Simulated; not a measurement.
# C₆H₅NO₃: one molecule under many settings, part 2 of 2

Gaussian basis; the settings change from run to run. Earlier steps stand in the parts before.

## 6. wB97/def2-SVP

Options: unrestricted orbitals, relativity set to none.

in.yaml reads:

```yaml
crystal:
  periodic: [false, false, false]
  atoms:
    - {symbol: O, position_ang: [0.582511, -2.846083, 1.115163]}
    - {symbol: N, position_ang: [1.132935, -1.955823, 0.498584]}
    - {symbol: O, position_ang: [2.277484, -1.984666, 0.108872]}
    - {symbol: C, position_ang: [0.331499, -0.776384, 0.186141]}
    - {symbol: C, position_ang: [-1.038729, -0.954111, 0.069282]}
    - {symbol: C, position_ang: [-1.858430, 0.107855, -0.252916]}
    - {symbol: C, position_ang: [-1.294377, 1.363487, -0.436677]}
    - {symbol: C, position_ang: [0.067516, 1.547604, -0.300639]}
    - {symbol: C, position_ang: [0.913470, 0.483331, 0.008786]}
    - {symbol: O, position_ang: [2.232281, 0.659709, 0.169970]}
    - {symbol: H, position_ang: [-1.435188, -1.946757, 0.236287]}
    - {symbol: H, position_ang: [-2.925433, -0.039819, -0.357466]}
    - {symbol: H, position_ang: [-1.921517, 2.211755, -0.684977]}
    - {symbol: H, position_ang: [0.500245, 2.534777, -0.432804]}
    - {symbol: H, position_ang: [2.435734, 1.595123, 0.072384]}
basis:
  gaussian: {orbitals: def2-SVP}
magnetization: {spin_polarized: true, initial_magnetization: 0}
hamiltonian: {xc: {name: wB97}, pseudopotentials: {relativity: none}}
```

Command:

```bash
$ dft run in.yaml --threads 2 --pin off --events-out ev --progress --plain --max-ram 32768MiB --backend cpu
```

The program printed (excerpt; [...] marks lines left out):

```text
Functional definition: wB97
  name "wB97"
  cite "Chai & Head-Gordon, J. Chem. Phys. 128, 084106 (2008) doi:10.1063/1.2834918"
  cite "Becke, J. Chem. Phys. 107, 8554 (1997) doi:10.1063/1.475007"
[...]
  # The coefficients of nought are those of the uniform gas.
[...]
      + integral(e_c_pw_opposite_spin*poly(b97_u_opposite, 1, cos1, cos2, cos3, cos4))
1839 factors; their error is unknown
517 factors; integrals over basis functions are off by at most 1.5e-5 eV
[...]
mean field -13918.59613049 eV, -511.4989734321 hartree, gradient 4.9e-5 eV, S^2 0.000000; 1 other end points of the search recorded, 0 dependent functions left out
reference -13918.59612193 eV, -511.4989731178 hartree; 36, 36 occupied and 129, 129 virtual orbitals, 1839 factors
Total energy: -13918.59612193 eV, -511.4989731178 hartree
```

Run time: 64 s. Hardware: 2 threads of AMD EPYC 7R13, shared host; peak memory 0.93 GiB.

⟨S²⟩ 0.000.

## 7. RPA/pcseg-2

Set apart from the defaults: correlated electrons set to outside_noble_gas.

in.yaml, as its differences from that of step 6:

```diff
@@ -19,4 +19,4 @@
 basis:
-  gaussian: {orbitals: def2-SVP}
-magnetization: {spin_polarized: true, initial_magnetization: 0}
-hamiltonian: {xc: {name: wB97}, pseudopotentials: {relativity: none}}
+  gaussian: {orbitals: pcseg-2}
+hamiltonian: {xc: {name: HF}}
+correlation: {method: rpa, electrons: outside_noble_gas}
```

Command:

```bash
$ dft run in.yaml --threads 2 --pin off --events-out ev --progress --plain --max-ram 32768MiB --backend cuda --devices 0, --max-vram 18GiB
```

The program printed:

```text
Functional definition: HF
  name "HF"
  cite "Fock, Z. Phys. 61, 126 (1930) doi:10.1007/BF01340294"
  parent pbe
  exchange = exact_x
  correlation = 0
2248 factors; integrals over basis functions are off by at most 1.2e-3 eV
mean field evaluation 1: about -13847.0950 eV, gradient 6.2e1 eV
mean field evaluation 2: about -13847.6472 eV, gradient 6.3e1 eV
mean field evaluation 4: about -13855.6973 eV, gradient 7.5e0 eV
mean field evaluation 8: about -13855.8716 eV, gradient 6.2e-1 eV
mean field evaluation 16: about -13855.8736 eV, gradient 4.4e-6 eV
mean field -13855.87358985 eV, -509.1939625784 hartree, gradient 4.4e-6 eV, S^2 0.000000; 0 other end points of the search recorded, 0 dependent functions left out; unrestricted orbitals would lower it
10 core orbitals not correlated: weight in the atoms' cores, before any rotation towards them, 1.000 or more for the frozen orbitals, at most 0.000 for the correlated occupied ones
reference -13855.87358985 eV, -509.1939625784 hartree; 26, 26 occupied and 334, 334 virtual orbitals, 2248 factors
Total energy: -13911.35561659 eV, -511.2328894543 hartree
```

Wall time 26 s (1 × H100 (card shared with other runs) with 2 threads of AMD EPYC 7R13, shared host); peak host memory 1.7 GiB.

## 8. rPW86-PBE/def2-SVP

Options: D4 dispersion, high accuracy, the search for lower states set to off.

in.yaml, as its differences from that of step 7:

```diff
@@ -19,4 +19,6 @@
 basis:
-  gaussian: {orbitals: pcseg-2}
-hamiltonian: {xc: {name: HF}}
-correlation: {method: rpa, electrons: outside_noble_gas}
+  gaussian: {orbitals: def2-SVP}
+hamiltonian: {xc: {name: rPW86-PBE}, dispersion: d4}
+accuracy: high
+scf: {lower_state_search: off}
+output: {forces: true}
```

Command:

```bash
$ dft run in.yaml --threads 2 --pin off --events-out ev --progress --plain --max-ram 32768MiB --backend cpu
```

The program printed:

```text
Functional definition: rPW86-PBE
  name "rPW86-PBE"
  cite "Murray, Lee & Langreth, J. Chem. Theory Comput. 5, 2754 (2009) doi:10.1021/ct900365q"
  cite "Perdew, Burke & Ernzerhof, Phys. Rev. Lett. 77, 3865 (1996) doi:10.1103/PhysRevLett.77.3865"
  parent pbe
  exchange = rpw86_x
  correlation = pbe_c
these checks for a lower state are left out or cut short: stability, starts, cluster_reference, orbital_swaps, neighbouring_geometries, increment
4015 factors; integrals over basis functions are off by at most 2.5e-8 eV
mean field evaluation 1: about -13934.6470 eV, gradient 8.3e1 eV
mean field evaluation 2: about -13911.2105 eV, gradient 1.4e2 eV
mean field evaluation 4: about -13949.3128 eV, gradient 1.1e1 eV
mean field evaluation 8: about -13949.6221 eV, gradient 4.1e-1 eV
mean field evaluation 16: about -13949.6078 eV, gradient 1.2e-3 eV
mean field -13949.60778746 eV, -512.6386308055 hartree, gradient 4.0e-8 eV, S^2 0.000000; 0 other end points of the search recorded, 0 dependent functions left out
the calculation of the forces begins
reference -13949.60780037 eV, -512.6386312798 hartree; 36, 36 occupied and 129, 129 virtual orbitals, 4015 factors
Total energy: -13950.11200006 eV, -512.6571602767 hartree
Atom 0 at     0.582511    -2.846083     1.115163 Å, force    -0.883476    -1.378529     0.965269 eV/Å
Atom 1 at     1.132935    -1.955823     0.498584 Å, force    -0.474133     0.636562    -0.097521 eV/Å
Atom 2 at     2.277484    -1.984666     0.108872 Å, force     1.871500     0.019052    -0.662163 eV/Å
Atom 3 at     0.331499    -0.776384     0.186141 Å, force     0.028629    -0.204618     0.032930 eV/Å
Atom 4 at    -1.038729    -0.954111     0.069282 Å, force    -0.221961    -0.335360     0.023402 eV/Å
Atom 5 at    -1.858430     0.107855    -0.252916 Å, force    -0.415689    -0.035487    -0.050227 eV/Å
Atom 6 at    -1.294377     1.363487    -0.436677 Å, force    -0.293965     0.355618    -0.111559 eV/Å
Atom 7 at     0.067516     1.547604    -0.300639 Å, force     0.082491     0.372823    -0.065844 eV/Å
Atom 8 at     0.913470     0.483331     0.008786 Å, force     0.316156     0.167532     0.020780 eV/Å
Atom 9 at     2.232281     0.659709     0.169970 Å, force     0.631506    -0.590570     0.156060 eV/Å
Atom 10 at    -1.435188    -1.946757     0.236287 Å, force    -0.161671    -0.460033     0.095484 eV/Å
Atom 11 at    -2.925433    -0.039819    -0.357466 Å, force    -0.524152    -0.065753    -0.053412 eV/Å
Atom 12 at    -1.921517     2.211755    -0.684977 Å, force    -0.300589     0.407599    -0.117779 eV/Å
Atom 13 at     0.500245     2.534777    -0.432804 Å, force     0.213422     0.461303    -0.060181 eV/Å
Atom 14 at     2.435734     1.595123     0.072384 Å, force     0.131932     0.649858    -0.075238 eV/Å
Dipole moment:    -0.366200     0.987058    -0.214333 e Å
Checks for a lower state left out: stability, starts, cluster_reference, orbital_swaps, neighbouring_geometries, increment
```

Run time: 32 s. Hardware: 2 threads of AMD EPYC 7R13, shared host.

Largest force 1.985 eV/Å, dipole 5.16 D.

## 9. PBE-QIDH/pcseg-2

Set apart from the defaults: a point charge of 2.00 e beside it.

in.yaml, as its differences from that of step 8:

```diff
@@ -19,6 +19,4 @@
 basis:
-  gaussian: {orbitals: def2-SVP}
-hamiltonian: {xc: {name: rPW86-PBE}, dispersion: d4}
-accuracy: high
-scf: {lower_state_search: off}
+  gaussian: {orbitals: pcseg-2, point_charges: [{charge: 2.00, position_ang: [6.422, 0.755, -0.674]}]}
+hamiltonian: {xc: {name: PBE-QIDH}}
 output: {forces: true}
```

Command:

```bash
$ dft run in.yaml --threads 2 --pin off --events-out ev --progress --plain --max-ram 32768MiB --backend cuda --devices 0, --max-vram 18GiB
```

The program printed (excerpt; [...] marks lines left out):

```text
Functional definition: PBE-QIDH
  name "PBE-QIDH"
  cite "Brémond, Sancho-García, Pérez-Jiménez & Adamo, J. Chem. Phys. 141, 031101 (2014) doi:10.1063/1.4890314"
  cite "Perdew, Burke & Ernzerhof, Phys. Rev. Lett. 77, 3865 (1996) doi:10.1103/PhysRevLett.77.3865"
[...]
2248 factors; integrals over basis functions are off by at most 1.2e-3 eV
[...]
mean field -13899.91808105 eV, -510.8125677756 hartree, gradient 1.6e-6 eV, S^2 0.000000; 0 other end points of the search recorded, 0 dependent functions left out
10 core orbitals not correlated: weight in the atoms' cores, before any rotation towards them, 1.000 or more for the frozen orbitals, at most 0.000 for the correlated occupied ones
reference -13899.91809565 eV, -510.8125683123 hartree; 26, 26 occupied and 334, 334 virtual orbitals, 2248 factors
second order -56.21350494 eV of doubles, -0.00000000 eV of singles
[...]
Atom 5 at    -1.858430     0.107855    -0.252916 Å, force     0.011184     0.074340    -0.013492 eV/Å
Atom 6 at    -1.294377     1.363487    -0.436677 Å, force    -0.202748     0.008719    -0.033821 eV/Å
Atom 7 at     0.067516     1.547604    -0.300639 Å, force     0.445267    -0.161746     0.067020 eV/Å
Atom 8 at     0.913470     0.483331     0.008786 Å, force    -1.563131    -0.276135    -0.181532 eV/Å
Atom 9 at     2.232281     0.659709     0.169970 Å, force     1.705721     0.674619    -0.087118 eV/Å
Atom 10 at    -1.435188    -1.946757     0.236287 Å, force     0.058537     0.172371    -0.038417 eV/Å
Atom 11 at    -2.925433    -0.039819    -0.357466 Å, force     0.220150     0.032538     0.029162 eV/Å
Atom 12 at    -1.921517     2.211755    -0.684977 Å, force     0.131757    -0.177054     0.056859 eV/Å
Atom 13 at     0.500245     2.534777    -0.432804 Å, force    -0.103581    -0.124380     0.036526 eV/Å
Atom 14 at     2.435734     1.595123     0.072384 Å, force    -0.682242    -0.266734     0.164317 eV/Å
Dipole moment:    -1.237999     0.956308    -0.191444 e Å
```

Run time: 26 s. Hardware: 1 × H100 (card shared with other runs) with 2 threads of AMD EPYC 7R13, shared host; peak host memory 2.1 GiB.

Largest force 1.836 eV/Å, dipole 7.57 D.

## 10. RPA/ANO-RCC-VTZP

in.yaml, as its differences from that of step 9:

```diff
@@ -19,4 +19,4 @@
 basis:
-  gaussian: {orbitals: pcseg-2, point_charges: [{charge: 2.00, position_ang: [6.422, 0.755, -0.674]}]}
-hamiltonian: {xc: {name: PBE-QIDH}}
-output: {forces: true}
+  gaussian: {orbitals: ANO-RCC-VTZP}
+hamiltonian: {xc: {name: HF}}
+correlation: {method: rpa}
```

The command is unchanged.

The program printed:

```text
Functional definition: HF
  name "HF"
  cite "Fock, Z. Phys. 61, 126 (1930) doi:10.1007/BF01340294"
  parent pbe
  exchange = exact_x
  correlation = 0
2192 factors; integrals over basis functions are off by at most 1.2e-3 eV
mean field evaluation 1: about -13856.1991 eV, gradient 6.2e1 eV
mean field evaluation 2: about -13856.5163 eV, gradient 6.3e1 eV
mean field evaluation 4: about -13864.4041 eV, gradient 7.3e0 eV
mean field evaluation 8: about -13864.5693 eV, gradient 5.5e-1 eV
mean field evaluation 16: about -13864.5712 eV, gradient 2.1e-6 eV
mean field -13864.57121328 eV, -509.5135943441 hartree, gradient 2.1e-6 eV, S^2 0.000000; 0 other end points of the search recorded, 0 dependent functions left out; unrestricted orbitals would lower it
10 core orbitals not correlated: weight in the atoms' cores, before any rotation towards them, 1.000 or more for the frozen orbitals, at most 0.000 for the correlated occupied ones
reference -13864.57121328 eV, -509.5135943441 hartree; 26, 26 occupied and 334, 334 virtual orbitals, 2192 factors
Total energy: -13921.17288852 eV, -511.5936675432 hartree
Relativity: scalar
```

Wall time 33 s (1 × H100 (card shared with other runs) with 2 threads of AMD EPYC 7R13, shared host); peak host memory 2.1 GiB.

## 11. The runs in one table

```csv
level,charge,multiplicity,geometry,functions,energy (eV),time
wB97X-V/def2-SVPD,0,1,relaxed,249,-13917.727,41 s
r2SCAN50/aug-pcseg-2,0,1,shaken,575,-13918.169,29 s
B2PLYP/def2-mTZVPP,0,1,shaken,235,-13923.292,33 s
SVWN5/aug-cc-pVDZ,0,3,relaxed,275,-13818.417,19 s
wB97/def2-SVP,0,1,relaxed,165,-13918.596,64 s
RPA/pcseg-2,0,1,relaxed,370,-13911.356,26 s
rPW86-PBE/def2-SVP,0,1,relaxed,165,-13950.112,32 s
PBE-QIDH/pcseg-2,0,1,"relaxed, point charge",370,-13918.656,26 s
RPA/ANO-RCC-VTZP,0,1,relaxed,370,-13921.173,33 s
```

## 12. Results

What follows sums up all 2 parts.

| quantity | value |
| --- | --- |
| runs | 9 |
| quickest | SVWN5/aug-cc-pVDZ, 19 s |
| slowest | wB97/def2-SVP, 64 s |
| spread of total energies, same state and geometry | 38.8 eV |

What this shows: wB97/def2-SVP took 3 times as long as SVWN5/aug-cc-pVDZ. The jobs differ in tasks and options as well as level. The totals spread over 39 eV; they can't be compared across methods or bases. At the PBE0-D4/def2-TZVP geometry and in the same state, runs without warnings or point charges leave forces up to 1.99 eV/Å (rPW86-PBE/def2-SVP), against 27.7 eV/Å where the atoms were moved.
